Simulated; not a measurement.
# Si₄SnH₁₂: a spread of methods and bases, part 2 of 2

Gaussian basis; the settings change from run to run. The steps go on from the part before.

### 7 revPBE0/x2c-TZVPPall

Set apart from the defaults: atoms shaken by 0.15 Å, a point charge of -1.00 e beside it, D4 dispersion.

File in.yaml:

```yaml
crystal:
  periodic: [false, false, false]
  atoms:
    - {symbol: Si, position_ang: [-0.340250, 1.480600, -2.091177]}
    - {symbol: Sn, position_ang: [0.055353, -0.069811, 0.312092]}
    - {symbol: Si, position_ang: [2.378928, 0.224422, 0.617558]}
    - {symbol: Si, position_ang: [-0.922367, -2.485798, -0.431110]}
    - {symbol: Si, position_ang: [-1.429028, 0.858554, 1.653878]}
    - {symbol: H, position_ang: [-0.003944, 2.772988, -1.870789]}
    - {symbol: H, position_ang: [0.596044, 1.088205, -3.292261]}
    - {symbol: H, position_ang: [-2.044241, 1.393018, -2.648493]}
    - {symbol: H, position_ang: [2.602675, -1.120878, 1.842971]}
    - {symbol: H, position_ang: [2.688282, 1.665284, 0.874434]}
    - {symbol: H, position_ang: [3.099978, -0.310524, -0.488697]}
    - {symbol: H, position_ang: [-0.134463, -3.100541, 0.589093]}
    - {symbol: H, position_ang: [0.258634, -3.056555, -1.582447]}
    - {symbol: H, position_ang: [-2.079417, -2.529572, -0.833890]}
    - {symbol: H, position_ang: [-3.142076, 0.807563, 1.479460]}
    - {symbol: H, position_ang: [-1.360113, 0.249771, 2.859317]}
    - {symbol: H, position_ang: [-1.226963, 2.476489, 2.151291]}
basis:
  gaussian: {orbitals: x2c-TZVPPall, point_charges: [{charge: -1.00, position_ang: [7.321, 0.573, 0.762]}]}
hamiltonian: {xc: {name: revPBE0}, dispersion: d4}
output: {forces: true}
```

Started as:

```bash
> dft run in.yaml --threads 2 --pin off --events-out ev --progress --plain --max-ram 22528MiB --backend cuda --devices 0, --max-vram 18GiB
```

Standard output:

```text
Functional definition: revPBE0
  name "revPBE0"
  cite "Zhang & Yang, Phys. Rev. Lett. 80, 890 (1998) doi:10.1103/PhysRevLett.80.890"
  cite "Adamo & Barone, J. Chem. Phys. 110, 6158 (1999) doi:10.1063/1.478522"
  cite "Perdew, Burke & Ernzerhof, Phys. Rev. Lett. 77, 3865 (1996) doi:10.1103/PhysRevLett.77.3865"
  parameter a = 0.25
  parameter kappa = 1.245
  parameter beta = 0.06672455060314922
  exchange = (1 - a)*pbe_x(kappa = kappa, mu = beta*pi^2/3) + a*exact_x
  correlation = pbe_c(beta = beta)
2584 factors; their error is unknown
mean field evaluation 1: about -199831.3667 eV, gradient 2.0e1 eV
mean field evaluation 2: about -199831.9555 eV, gradient 1.6e1 eV
mean field evaluation 4: about -199832.6023 eV, gradient 1.2e0 eV
mean field evaluation 8: about -199832.6063 eV, gradient 2.4e-2 eV
mean field evaluation 16: about -199833.0649 eV, gradient 8.7e-5 eV
mean field -199833.06487361 eV, -7343.7296823889 hartree, gradient 3.5e-5 eV, S^2 0.000000; 0 other end points of the search recorded, 0 dependent functions left out
the calculation of the forces begins
reference -199833.06493528 eV, -7343.7296846551 hartree; 59, 59 occupied and 337, 337 virtual orbitals, 2584 factors
Total energy: -199834.30440279 eV, -7343.7752342461 hartree
Relativity: scalar
Atom 0 at    -0.340250     1.480600    -2.091177 Å, force    -1.945171    -4.008774    -1.039877 eV/Å
Atom 1 at     0.055353    -0.069811     0.312092 Å, force     0.389806    -1.979004    -5.977149 eV/Å
Atom 2 at     2.378928     0.224422     0.617558 Å, force     1.891030    -1.583389     2.467839 eV/Å
Atom 3 at    -0.922367    -2.485798    -0.431110 Å, force    11.071580     1.522570     0.377467 eV/Å
Atom 4 at    -1.429028     0.858554     1.653878 Å, force    -5.827337     5.670609     1.843464 eV/Å
Atom 5 at    -0.003944     2.772988    -1.870789 Å, force     0.529612     3.142133     0.615785 eV/Å
Atom 6 at     0.596044     1.088205    -3.292261 Å, force    -0.805229     0.031903     0.864153 eV/Å
Atom 7 at    -2.044241     1.393018    -2.648493 Å, force     2.359084     0.162277     0.728444 eV/Å
Atom 8 at     2.602675    -1.120878     1.842971 Å, force    -0.041952     2.088058    -1.223969 eV/Å
Atom 9 at     2.688282     1.665284     0.874434 Å, force     0.046796    -0.340068     0.311001 eV/Å
Atom 10 at     3.099978    -0.310524    -0.488697 Å, force     0.504112    -0.233708    -0.994361 eV/Å
Atom 11 at    -0.134463    -3.100541     0.589093 Å, force    -0.569515    -1.209663     1.416340 eV/Å
Atom 12 at     0.258634    -3.056555    -1.582447 Å, force    -1.876632     0.922958     0.966333 eV/Å
Atom 13 at    -2.079417    -2.529572    -0.833890 Å, force    -7.931136    -0.727608    -2.221553 eV/Å
Atom 14 at    -3.142076     0.807563     1.479460 Å, force     2.082616    -0.055888    -0.300138 eV/Å
Atom 15 at    -1.360113     0.249771     2.859317 Å, force     0.286558    -1.618754     3.009432 eV/Å
Atom 16 at    -1.226963     2.476489     2.151291 Å, force    -0.053274    -1.787254    -0.838396 eV/Å
Dipole moment:     0.688186    -0.244704     0.232606 e Å
```

Wall time 3.4 s (1 × H100 (card shared with other runs) with 2 threads of AMD EPYC 7R13, shared host); peak host memory 1.1 GiB.

Largest force 11.182 eV/Å, dipole 3.68 D.

### 8 MP2/def2-SVPD

Options: unrestricted orbitals, relativity set to scalar.

File in.yaml:

```yaml
crystal:
  periodic: [false, false, false]
  atoms:
    - {symbol: Si, position_ang: [-0.384534, 1.384156, -2.120472]}
    - {symbol: Sn, position_ang: [-0.002532, -0.000817, 0.001839]}
    - {symbol: Si, position_ang: [2.467496, 0.130249, 0.673055]}
    - {symbol: Si, position_ang: [-0.637446, -2.443301, -0.444624]}
    - {symbol: Si, position_ang: [-1.451000, 0.928187, 1.901074]}
    - {symbol: H, position_ang: [-0.026293, 2.807252, -1.877855]}
    - {symbol: H, position_ang: [0.455606, 0.865045, -3.232718]}
    - {symbol: H, position_ang: [-1.812455, 1.316536, -2.531388]}
    - {symbol: H, position_ang: [2.708871, -0.664853, 1.906737]}
    - {symbol: H, position_ang: [2.856651, 1.542057, 0.933423]}
    - {symbol: H, position_ang: [3.327465, -0.407185, -0.415070]}
    - {symbol: H, position_ang: [-0.397354, -3.268562, 0.769330]}
    - {symbol: H, position_ang: [0.177925, -2.991485, -1.561345]}
    - {symbol: H, position_ang: [-2.075373, -2.543940, -0.811520]}
    - {symbol: H, position_ang: [-2.891392, 0.847716, 1.538918]}
    - {symbol: H, position_ang: [-1.229524, 0.147531, 3.147642]}
    - {symbol: H, position_ang: [-1.105113, 2.350912, 2.163072]}
basis:
  gaussian: {orbitals: def2-SVPD}
magnetization: {spin_polarized: true, initial_magnetization: 0}
hamiltonian: {xc: {name: HF}, pseudopotentials: {relativity: scalar}}
correlation: {method: mp2}
output: {forces: true}
```

Started as:

```bash
> dft run in.yaml --threads 2 --pin off --events-out ev --progress --plain --max-ram 22528MiB --backend cpu
```

Standard output:

```text
Functional definition: HF
  name "HF"
  cite "Fock, Z. Phys. 61, 126 (1930) doi:10.1007/BF01340294"
  parent pbe
  exchange = exact_x
  correlation = 0
2294 factors; integrals over basis functions are off by at most 9.8e-4 eV
mean field evaluation 1: about -37491.8277 eV, gradient 1.4e1 eV
mean field evaluation 2: about -37491.8297 eV, gradient 1.4e1 eV
mean field evaluation 4: about -37494.2499 eV, gradient 1.6e0 eV
mean field evaluation 8: about -37494.2696 eV, gradient 7.7e-4 eV
mean field -37494.26964344 eV, -1377.8889948677 hartree, gradient 7.4e-7 eV, S^2 0.000000; 0 other end points of the search recorded, 0 dependent functions left out
24 core orbitals not correlated: weight in the atoms' cores, before any rotation towards them, 1.000 or more for the frozen orbitals, at most 0.000 for the correlated occupied ones
reference -37494.26964344 eV, -1377.8889948677 hartree; 21, 21 occupied and 179, 179 virtual orbitals, 2294 factors
second order -15.10520019 eV of doubles, -0.00000000 eV of singles
the calculation of the forces begins
Total energy: -37509.37484363 eV, -1378.4441007359 hartree
Relativity: scalar
Atom 0 at    -0.384534     1.384156    -2.120472 Å, force    -0.033875     0.123283    -0.188291 eV/Å
Atom 1 at    -0.002532    -0.000817     0.001839 Å, force    -0.000025    -0.000491    -0.000377 eV/Å
Atom 2 at     2.467496     0.130249     0.673055 Å, force     0.219394     0.011870     0.059678 eV/Å
Atom 3 at    -0.637446    -2.443301    -0.444624 Å, force    -0.056098    -0.216962    -0.039461 eV/Å
Atom 4 at    -1.451000     0.928187     1.901074 Å, force    -0.128363     0.082795     0.168827 eV/Å
Atom 5 at    -0.026293     2.807252    -1.877855 Å, force    -0.005812    -0.035337     0.003646 eV/Å
Atom 6 at     0.455606     0.865045    -3.232718 Å, force    -0.016007     0.004765     0.032194 eV/Å
Atom 7 at    -1.812455     1.316536    -2.531388 Å, force     0.031233    -0.004680     0.017946 eV/Å
Atom 8 at     2.708871    -0.664853     1.906737 Å, force    -0.015602     0.015877    -0.028589 eV/Å
Atom 9 at     2.856651     1.542057     0.933423 Å, force    -0.018604    -0.029888    -0.008356 eV/Å
Atom 10 at     3.327465    -0.407185    -0.415070 Å, force    -0.028743     0.010646     0.019466 eV/Å
Atom 11 at    -0.397354    -3.268562     0.769330 Å, force    -0.002707     0.027511    -0.023195 eV/Å
Atom 12 at     0.177925    -2.991485    -1.561345 Å, force    -0.013998     0.021433     0.025436 eV/Å
Atom 13 at    -2.075373    -2.543940    -0.811520 Å, force     0.032772     0.012980     0.009198 eV/Å
Atom 14 at    -2.891392     0.847716     1.538918 Å, force     0.036334    -0.002304    -0.001091 eV/Å
Atom 15 at    -1.229524     0.147531     3.147642 Å, force     0.001271     0.012077    -0.034132 eV/Å
Atom 16 at    -1.105113     2.350912     2.163072 Å, force    -0.001170    -0.033574    -0.012903 eV/Å
Dipole moment:    -0.000789    -0.000414    -0.000271 e Å
```

It took 40 s on 2 threads of AMD EPYC 7R13, shared host; peak memory 1.3 GiB.

Largest force 0.228 eV/Å, dipole 0.00 D, ⟨S²⟩ 0.000.

### 9 r2SCAN50/def2-mTZVP

This run has atoms shaken by 0.08 Å, D3(BJ) dispersion, relativity set to scalar.

File in.yaml:

```yaml
crystal:
  periodic: [false, false, false]
  atoms:
    - {symbol: Si, position_ang: [-0.274127, 1.488300, -2.023428]}
    - {symbol: Sn, position_ang: [0.163807, -0.089439, -0.019341]}
    - {symbol: Si, position_ang: [2.455659, 0.151063, 0.784650]}
    - {symbol: Si, position_ang: [-0.541734, -2.571672, -0.546296]}
    - {symbol: Si, position_ang: [-1.479676, 1.031524, 2.012949]}
    - {symbol: H, position_ang: [-0.023164, 2.807660, -1.864193]}
    - {symbol: H, position_ang: [0.449639, 0.900845, -3.177494]}
    - {symbol: H, position_ang: [-1.709010, 1.150630, -2.544400]}
    - {symbol: H, position_ang: [2.790704, -0.620264, 1.875161]}
    - {symbol: H, position_ang: [2.845564, 1.479796, 1.043612]}
    - {symbol: H, position_ang: [3.351624, -0.421313, -0.494554]}
    - {symbol: H, position_ang: [-0.477805, -3.210643, 0.765012]}
    - {symbol: H, position_ang: [0.208532, -3.070174, -1.609335]}
    - {symbol: H, position_ang: [-2.093770, -2.476903, -0.910003]}
    - {symbol: H, position_ang: [-2.895196, 0.865931, 1.458548]}
    - {symbol: H, position_ang: [-1.352663, 0.111060, 3.112408]}
    - {symbol: H, position_ang: [-1.089548, 2.444358, 2.137221]}
basis:
  gaussian: {orbitals: def2-mTZVP}
hamiltonian: {xc: {name: r2SCAN50}, dispersion: d3bj, pseudopotentials: {relativity: scalar}}
output: {forces: true}
```

Launched as before.

Standard output:

```text
Warning: the engine holds no damping parameters fitted to this dispersion correction and functional, so the run takes those fitted to r2scan50 beside the three-body term, which d3bj leaves out (hamiltonian.dispersion, under Limitations)
Functional definition: r2SCAN50
  name "r2SCAN50"
  cite "Bursch, Neugebauer, Ehlert & Grimme, J. Chem. Phys. 156, 134105 (2022) doi:10.1063/5.0086040"
  cite "Furness, Kaplan, Ning, Perdew & Sun, J. Phys. Chem. Lett. 11, 8208 (2020) doi:10.1021/acs.jpclett.0c02405"
  cite "Furness, Kaplan, Ning, Perdew & Sun, J. Phys. Chem. Lett. 11, 9248 (2020) doi:10.1021/acs.jpclett.0c03077"
  parent r2scan
  parameter a = 0.5
  parameter k0 = 0.174
  parameter k1 = 0.065
  parameter a1 = 4.9479
  exchange = (1 - a)*r2scan_x(k0 = k0, k1 = k1, a1 = a1) + a*exact_x
  correlation = r2scan_c
1598 factors; integrals over basis functions are off by at most 7.1e-4 eV
mean field evaluation 1: about -37591.6262 eV, gradient 1.2e1 eV
mean field evaluation 2: about -37592.1681 eV, gradient 5.3e0 eV
mean field evaluation 4: about -37592.2389 eV, gradient 5.0e-1 eV
mean field evaluation 8: about -37592.4454 eV, gradient 2.2e-2 eV
mean field evaluation 16: about -37592.4454 eV, gradient 5.8e-5 eV
mean field -37592.44542702 eV, -1381.4968883683 hartree, gradient 5.8e-5 eV, S^2 0.000000; 0 other end points of the search recorded, 0 dependent functions left out
the calculation of the forces begins
reference -37592.44543957 eV, -1381.4968888296 hartree; 45, 45 occupied and 115, 115 virtual orbitals, 1598 factors
Total energy: -37592.67222706 eV, -1381.5052231161 hartree
Relativity: scalar
Atom 0 at    -0.274127     1.488300    -2.023428 Å, force    -1.697504    -4.346235    -1.166464 eV/Å
Atom 1 at     0.163807    -0.089439    -0.019341 Å, force    -2.199358     0.596892     0.603992 eV/Å
Atom 2 at     2.455659     0.151063     0.784650 Å, force     1.437056    -0.942136    -3.680923 eV/Å
Atom 3 at    -0.541734    -2.571672    -0.546296 Å, force    -2.846373     2.304059     1.125477 eV/Å
Atom 4 at    -1.479676     1.031524     2.012949 Å, force    -0.074106    -1.119238    -2.769599 eV/Å
Atom 5 at    -0.023164     2.807660    -1.864193 Å, force     0.471927     2.914621     0.383635 eV/Å
Atom 6 at     0.449639     0.900845    -3.177494 Å, force     0.371108     0.331813     0.107411 eV/Å
Atom 7 at    -1.709010     1.150630    -2.544400 Å, force     0.962906     0.666354     0.757727 eV/Å
Atom 8 at     2.790704    -0.620264     1.875161 Å, force     0.454660    -1.336366     1.839987 eV/Å
Atom 9 at     2.845564     1.479796     1.043612 Å, force     0.340400     1.408817     0.191453 eV/Å
Atom 10 at     3.351624    -0.421313    -0.494554 Å, force    -1.014207     0.847575     1.796435 eV/Å
Atom 11 at    -0.477805    -3.210643     0.765012 Å, force     0.247722    -0.498904    -0.004037 eV/Å
Atom 12 at     0.208532    -3.070174    -1.609335 Å, force     0.947903    -0.933492    -1.159931 eV/Å
Atom 13 at    -2.093770    -2.476903    -0.910003 Å, force     1.773168    -0.233075     0.249704 eV/Å
Atom 14 at    -2.895196     0.865931     1.458548 Å, force     0.782091     0.357119     0.460999 eV/Å
Atom 15 at    -1.352663     0.111060     3.112408 Å, force     0.118344     0.034066     0.872500 eV/Å
Atom 16 at    -1.089548     2.444358     2.137221 Å, force    -0.075738    -0.051871     0.391635 eV/Å
Dipole moment:     0.017838    -0.038174     0.182173 e Å
```

Run time: 9.5 s. Hardware: 2 threads of AMD EPYC 7R13, shared host; peak memory 0.76 GiB.

Largest force 4.810 eV/Å, dipole 0.90 D.

### 10 wB97X/def2-SVP

This run has atoms shaken by 0.15 Å.

File in.yaml:

```yaml
crystal:
  periodic: [false, false, false]
  atoms:
    - {symbol: Si, position_ang: [-0.536381, 1.260994, -2.080881]}
    - {symbol: Sn, position_ang: [-0.010649, 0.041823, 0.303933]}
    - {symbol: Si, position_ang: [2.469916, 0.168695, 0.432141]}
    - {symbol: Si, position_ang: [-0.529722, -2.441194, -0.557647]}
    - {symbol: Si, position_ang: [-1.226281, 0.784907, 1.753613]}
    - {symbol: H, position_ang: [0.059219, 2.872651, -1.758833]}
    - {symbol: H, position_ang: [0.502446, 0.760651, -3.223801]}
    - {symbol: H, position_ang: [-1.714710, 1.418207, -2.522602]}
    - {symbol: H, position_ang: [3.006249, -0.796525, 1.884000]}
    - {symbol: H, position_ang: [2.913991, 1.518602, 1.117465]}
    - {symbol: H, position_ang: [3.451081, -0.492711, -0.248405]}
    - {symbol: H, position_ang: [-0.422039, -3.289012, 0.951286]}
    - {symbol: H, position_ang: [-0.057306, -2.973495, -1.791281]}
    - {symbol: H, position_ang: [-2.105248, -2.373274, -0.807894]}
    - {symbol: H, position_ang: [-2.938704, 0.878746, 1.416766]}
    - {symbol: H, position_ang: [-1.003832, 0.269518, 3.174080]}
    - {symbol: H, position_ang: [-0.956430, 2.215750, 2.017214]}
basis:
  gaussian: {orbitals: def2-SVP}
hamiltonian: {xc: {name: wB97X}}
output: {forces: true}
```

The command is unchanged.

Standard output:

```text
Functional definition: wB97X
  name "wB97X"
  cite "Chai & Head-Gordon, J. Chem. Phys. 128, 084106 (2008) doi:10.1063/1.2834918"
  cite "Becke, J. Chem. Phys. 107, 8554 (1997) doi:10.1063/1.475007"
  parameter omega = 0.3/bohr
  parameter cx = 0.157706
  parameter cx1 = 0.726479
  parameter cx2 = 1.04760
  parameter cx3 = -5.70635
  parameter cx4 = 13.2794
  parameter css1 = -4.33879
  parameter css2 = 18.2308
  parameter css3 = -31.7430
  parameter css4 = 17.2901
  parameter cos1 = 2.37031
  parameter cos2 = -11.3995
  parameter cos3 = 6.58405
  parameter cos4 = -3.78132
  # The coefficients of nought are those of the uniform gas.
  exchange = spin_sum(e_x_unif_sr(omega)*poly(b97_u_x, 1 - cx, cx1, cx2, cx3, cx4)) + cx*exact_x_sr(omega)
      + exact_x_lr(omega)
  correlation = spin_sum(e_c_pw_same_spin*poly(b97_u_same, 1, css1, css2, css3, css4))
      + integral(e_c_pw_opposite_spin*poly(b97_u_opposite, 1, cos1, cos2, cos3, cos4))
1632 factors; integrals over basis functions are off by at most 1.3e-3 eV
608 factors; integrals over basis functions are off by at most 9.3e-6 eV
mean field evaluation 1: about -37520.5458 eV, gradient 1.5e1 eV
mean field evaluation 2: about -37521.4213 eV, gradient 7.4e0 eV
mean field evaluation 4: about -37521.6171 eV, gradient 4.0e-1 eV
mean field evaluation 8: about -37521.6433 eV, gradient 3.0e-2 eV
mean field evaluation 16: about -37521.6433 eV, gradient 4.0e-5 eV
mean field -37521.64331808 eV, -1378.8949588560 hartree, gradient 4.0e-5 eV, S^2 0.000000; 0 other end points of the search recorded, 0 dependent functions left out
the calculation of the forces begins
reference -37521.64327201 eV, -1378.8949571632 hartree; 45, 45 occupied and 113, 113 virtual orbitals, 1632 factors
Total energy: -37521.64327201 eV, -1378.8949571632 hartree
Atom 0 at    -0.536381     1.260994    -2.080881 Å, force     8.780073     1.391559     2.560022 eV/Å
Atom 1 at    -0.010649     0.041823     0.303933 Å, force     6.333188    -5.273174   -11.118637 eV/Å
Atom 2 at     2.469916     0.168695     0.432141 Å, force     0.342528     0.810553     5.963589 eV/Å
Atom 3 at    -0.529722    -2.441194    -0.557647 Å, force    -2.558515     0.449264     3.963046 eV/Å
Atom 4 at    -1.226281     0.784907     1.753613 Å, force    -9.728114     4.824625     9.344629 eV/Å
Atom 5 at     0.059219     2.872651    -1.758833 Å, force    -0.947543    -2.342941    -0.535522 eV/Å
Atom 6 at     0.502446     0.760651    -3.223801 Å, force    -1.278211     0.330403     1.261962 eV/Å
Atom 7 at    -1.714710     1.418207    -2.522602 Å, force    -6.204331     0.500475    -2.242707 eV/Å
Atom 8 at     3.006249    -0.796525     1.884000 Å, force    -1.335378     1.320520    -1.942530 eV/Å
Atom 9 at     2.913991     1.518602     1.117465 Å, force    -0.279084    -0.844660    -1.114704 eV/Å
Atom 10 at     3.451081    -0.492711    -0.248405 Å, force     1.733966    -0.974126    -2.456683 eV/Å
Atom 11 at    -0.422039    -3.289012     0.951286 Å, force     0.077684     0.805148    -2.598832 eV/Å
Atom 12 at    -0.057306    -2.973495    -1.791281 Å, force     0.996639    -0.580193    -0.880903 eV/Å
Atom 13 at    -2.105248    -2.373274    -0.807894 Å, force     1.367385    -0.079026     0.270187 eV/Å
Atom 14 at    -2.938704     0.878746     1.416766 Å, force     2.716609    -0.499705     0.399570 eV/Å
Atom 15 at    -1.003832     0.269518     3.174080 Å, force    -0.244051    -0.211100    -0.618896 eV/Å
Atom 16 at    -0.956430     2.215750     2.017214 Å, force     0.227156     0.372379    -0.253591 eV/Å
Dipole moment:    -0.101223    -0.086736    -0.196951 e Å
```

It took 13 s on 2 threads of AMD EPYC 7R13, shared host; peak memory 0.76 GiB.

Largest force 14.326 eV/Å, dipole 1.14 D.

### 11 All runs side by side

| level | charge | multiplicity | geometry | functions | energy (eV) | time |
| --- | --- | --- | --- | --- | --- | --- |
| CAM-B3LYP/ANO-RCC-VTZP | 0 | 1 | relaxed | 372 | -199855.457 | 2.7 min |
| r2SCAN0/def2-SVP | 1 | 2 | shaken | 158 | -37512.486 | 91 s |
| r2SCANh/def2-TZVPP | 0 | 1 | relaxed | 386 | -37537.728 | 3.6 s |
| r2SCAN0/ANO-RCC-VTZP | 0 | 1 | relaxed | 372 | -199836.983 | 2.1 min |
| wB97X-V/def2-TZVPP | 0 | 1 | relaxed | 386 | -37533.498 | 3.8 s |
| revPBE0/x2c-TZVPPall | 0 | 1 | shaken, point charge | 396 | -199834.304 | 3.4 s |
| MP2/def2-SVPD | 0 | 1 | relaxed | 224 | -37509.375 | 40 s |
| r2SCAN50/def2-mTZVP | 0 | 1 | shaken | 160 | -37592.672 | 9.5 s |
| wB97X/def2-SVP | 0 | 1 | shaken | 158 | -37521.643 | 13 s |

### 12 Results

What follows sums up all 2 parts.

| quantity | value |
| --- | --- |
| runs | 9 |
| quickest | revPBE0/x2c-TZVPPall, 3.4 s |
| slowest | CAM-B3LYP/ANO-RCC-VTZP, 2.7 min |
| spread of total energies, same state and geometry | 162346.1 eV |
| dipole, same state and geometry | 0.00 to 0.00 D |

What this shows: Run time spans a factor of 47, from revPBE0/x2c-TZVPPall to CAM-B3LYP/ANO-RCC-VTZP. The jobs differ in tasks and options as well as level. The totals spread over 162346 eV; they can't be compared across methods or bases. Some of these runs are scalar-relativistic and others not, which shifts the totals of all-electron atoms past neon by eV; core potentials, where a basis has them, take the core out of the total altogether. At the PBE0-D4/def2-TZVP geometry and in the same state, runs without warnings or point charges leave forces up to 0.23 eV/Å (MP2/def2-SVPD), against 14.3 eV/Å where the atoms were moved.
